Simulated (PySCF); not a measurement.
# MeHSiClSBu (C₅H₁₃ClSSi): NMR shifts

What NMR shifts should MeHSiClSBu (C₅H₁₃ClSSi) (`CCCCS[Si@H](C)Cl`) show?

Programs: PySCF 2.14.0, with density-fitted response routines of our own. Each step states its level of theory. These are calculated values for one molecule in the gas phase, unless marked as measured. Atoms count from 0, in the outputs and in this text.

**Measured values to compare with.**

U. Herzog, Habilitationsschrift, TU Bergakademie Freiberg, 2002/2003 reports, for a solution: 29Si shift of Si5 against TMS 13.8 ppm.

The runs below are set against these values where they give the same quantity.

## (1) The molecule as given

21 atoms, charge 0, multiplicity 1; geometry from: GFN2-xTB.

Bonds of the start (Å): C0–C1 1.52, C1–C2 1.53, C2–C3 1.52, C3–S4 1.83, S4–Si5 2.15, Si5–C6 1.89, Si5–Cl7 2.03, C0–H8 1.09, C0–H9 1.09, C0–H10 1.09, C1–H11 1.09, C1–H12 1.09, C2–H13 1.09, C2–H14 1.09, C3–H15 1.09, C3–H16 1.09, Si5–H17 1.46, C6–H18 1.09, C6–H19 1.09, C6–H20 1.08.

## (2) NMR shieldings: PBE0/pcSseg-1

What the job is given:

```
{"job": {"kind": "nmr", "xc": "PBE0", "basis": "pcSseg-1"}, "charge": 0, "multiplicity": 1}
C     -3.440102     0.609468     0.300576
C     -2.434869    -0.535395     0.303437
C     -1.103910    -0.115690    -0.317464
C     -0.108354    -1.261135    -0.310997
S      1.455806    -0.835587    -1.156532
Si     2.356733     0.557812     0.211362
C      4.220724     0.506451    -0.093645
Cl     1.936864     0.020285     2.121169
H     -3.061576     1.450225     0.877470
H     -3.630153     0.948470    -0.715392
H     -4.382415     0.289047     0.738010
H     -2.842600    -1.381228    -0.254552
H     -2.261169    -0.866713     1.329824
H     -1.263169     0.214171    -1.346434
H     -0.692395     0.725927     0.245995
H     -0.497336    -2.117502    -0.860825
H      0.135297    -1.572090     0.704096
H      1.789705     1.887814     0.007229
H      4.632839    -0.477433     0.115368
H      4.734125     1.224783     0.537694
H      4.447036     0.745263    -1.127455
```

With the program's defaults for keys left out, this is: GIAO PBE0/pcSseg-1 NMR shielding, non-relativistic, gas phase.

Output:

```text
coarse grid: 18368 points
cycle   1  E = -1345.4925397406  dE =  5.774e-01  |g| = 4.914e-01  |ddm| = 3.994e+00
cycle   2  E = -1345.4833395345  dE =  9.200e-03  |g| = 5.372e-01  |ddm| = 1.015e+00
cycle   3  E = -1345.5580045850  dE = -7.467e-02  |g| = 3.614e-02  |ddm| = 5.463e-01
cycle   4  E = -1345.5582990316  dE = -2.944e-04  |g| = 1.769e-02  |ddm| = 7.125e-02
cycle   5  E = -1345.5583792422  dE = -8.021e-05  |g| = 4.125e-03  |ddm| = 2.574e-02
cycle   6  E = -1345.5583826494  dE = -3.407e-06  |g| = 1.790e-03  |ddm| = 5.231e-03
final grid: 161296 points
cycle   7  E = -1345.6079581395  dE = -4.792e-05  |g| = 1.012e-02  |ddm| = 3.057e-02
cycle   8  E = -1345.6079471341  dE =  1.101e-05  |g| = 1.189e-02  |ddm| = 1.902e-02
cycle   9  E = -1345.6079833330  dE = -3.620e-05  |g| = 6.201e-04  |ddm| = 1.118e-02
cycle  10  E = -1345.6079834121  dE = -7.914e-08  |g| = 2.474e-04  |ddm| = 1.143e-03
cycle  11  E = -1345.6079834271  dE = -1.497e-08  |g| = 5.193e-05  |ddm| = 2.902e-04
cycle  12  E = -1345.6079834277  dE = -5.571e-10  |g| = 1.890e-05  |ddm| = 5.997e-05
converged SCF energy = -1345.6079834277

GIAO shielding tensors (ppm)
atom      isotropic    diamagn.    paramagn.     s11        s22        s33       span
  0 C      170.192     244.785     -74.592    158.890    163.634    188.054     29.164
  1 C      159.106     248.218     -89.112    146.775    156.837    173.705     26.930
  2 C      145.933     252.349    -106.416    120.262    140.807    176.730     56.468
  3 C      152.948     252.825     -99.877    131.570    150.607    176.668     45.098
  4 S      600.957    1060.232    -459.274    521.360    547.524    733.988    212.628
  5 Si     331.882     880.272    -548.390    284.917    353.449    357.280     72.364
  6 C      183.183     252.870     -69.687    174.555    179.982    195.011     20.456
  7 Cl     957.707    1151.263    -193.556    898.606    978.044    996.470     97.865
  8 H       30.771      29.562       1.209     26.216     29.806     36.290     10.074
  9 H       30.762      28.726       2.036     26.484     28.998     36.805     10.321
 10 H       30.461      26.226       4.235     25.653     27.413     38.316     12.663
 11 H       30.495      31.278      -0.783     25.296     30.571     35.616     10.320
 12 H       30.454      32.168      -1.714     25.441     31.216     34.705      9.264
 13 H       30.220      34.631      -4.412     25.365     31.702     33.592      8.227
 14 H       30.248      35.934      -5.686     24.769     31.327     34.648      9.879
 15 H       29.273      33.136      -3.863     22.645     29.265     35.910     13.265
 16 H       28.865      34.339      -5.474     23.707     30.576     32.313      8.606
 17 H       25.743      31.054      -5.311     22.400     23.843     30.987      8.587
 18 H       31.045      28.755       2.290     26.790     29.249     37.097     10.307
 19 H       31.105      27.018       4.087     26.316     28.295     38.705     12.389
 20 H       31.349      29.055       2.294     26.237     29.034     38.776     12.539
```

Wall time 40 s (1 thread, shared host).

Shifts follow as δ = σ(reference) − σ, with reference shieldings (ppm) from runs at the same level and on the same kind of geometry: 1H TMS 31.72, 13C TMS 186.9, 29Si TMS 349.2, 33S CS2 504, 35Cl HCl 950. The references are single molecules in the gas phase. Atoms listed in one row are averaged.

| atoms | environment | σ (ppm) | δ (ppm) | δ scaled to CDCl3 | measured |
| --- | --- | --- | --- | --- | --- |
| C2 | sp3 CH2 | 145.9 | 41.0 | 38.1 | – |
| C3 | sp3 CH2 bonded to S | 152.9 | 34.0 | 26.8 | – |
| C1 | sp3 CH2 | 159.1 | 27.8 | 25.2 | – |
| C0 | methyl carbon | 170.2 | 16.7 | 14.4 | – |
| C6 | methyl carbon bonded to Si | 183.2 | 3.7 | 1.7 | – |
| H17 | hydrogen on a silicon bonded to C, Cl, S | 25.74 | 5.97 | – | – |
| H16 | hydrogen on an sp3 CH2 bonded to S | 28.87 | 2.85 | 2.79 | – |
| H15 | hydrogen on an sp3 CH2 bonded to S | 29.27 | 2.44 | 2.41 | – |
| H13 | hydrogen on an sp3 CH2 | 30.22 | 1.50 | 1.52 | – |
| H14 | hydrogen on an sp3 CH2 | 30.25 | 1.47 | 1.49 | – |
| H12 | hydrogen on an sp3 CH2 | 30.45 | 1.26 | 1.30 | – |
| H11 | hydrogen on an sp3 CH2 | 30.49 | 1.22 | 1.26 | – |
| H8, H9, H10 | hydrogen on a methyl carbon | 30.66 | 1.05 | 1.10 | – |
| H18, H19, H20 | hydrogen on a methyl carbon bonded to Si | 31.17 | 0.55 | 0.62 | – |
| S4 | sulfur bonded to C, Si | 601 | -97 | – | – |
| Si5 | silicon bonded to C, Cl, S, H | 331.9 | 17.3 | – | 13.8 |
| Cl7 | chlorine bonded to Si | 958 | -8 | – | – |

The scaled column applies a straight-line fit of computed shieldings to shifts measured in CDCl3, with any fitted terms for Cl, Br or S neighbours (root-mean-square error 0.16 ppm for H, 1.9 ppm for C).

Sources of the measured values: solution; U. Herzog, Habilitationsschrift, TU Bergakademie Freiberg, 2002/2003, against TMS.

The run also stored atomic charges by several schemes (e):

| atoms | Mulliken | IAO | Hirshfeld | ESP fit |
| --- | --- | --- | --- | --- |
| C0 | -0.26 | -0.42 | -0.12 | -0.32 |
| C1 | -0.28 | -0.25 | -0.06 | 0.23 |
| C2 | -0.24 | -0.25 | -0.07 | 0.10 |
| C3 | -0.34 | -0.32 | -0.07 | -0.35 |
| S4 | -0.26 | -0.20 | -0.10 | -0.28 |
| Si5 | 0.72 | 0.86 | 0.34 | 0.51 |
| C6 | -0.62 | -0.72 | -0.21 | -0.63 |
| Cl7 | -0.32 | -0.31 | -0.11 | -0.17 |

Mayer bond orders: C0–C1 1.06, C1–C2 1.03, C2–C3 1.00, C3–S4 1.01, S4–Si5 1.01, Si5–C6 0.98, Si5–Cl7 0.96.

## (3) Outcome

```
                                                              quantity                                                     value
                                13C shifts against TMS (PBE0/pcSseg-1)                           41.0, 34.0, 27.8, 16.7, 3.7 ppm
1H shifts against TMS (PBE0/pcSseg-1, means over atoms taken as alike)  5.97, 2.85, 2.44, 1.50, 1.47, 1.26, 1.22, 1.05, 0.55 ppm
                                33S shifts against CS2 (PBE0/pcSseg-1)                                                   -97 ppm
                               29Si shifts against TMS (PBE0/pcSseg-1)                                                  17.3 ppm
                               35Cl shifts against HCl (PBE0/pcSseg-1)                                                    -8 ppm
                              measured, and computed on the same scale                                      Si5 δ 13.8, 17.3 ppm
```

What this shows: At PBE0/pcSseg-1: The largest span, 213 ppm, is at S4, where the paramagnetic term is -459 ppm. The one measured 29Si shift is missed by +3.5 ppm (computed less measured, unscaled). Vibration, temperature and solvent are missing from the calculation, and it holds one conformer, so part of the miss against the measured shifts is not the functional's.
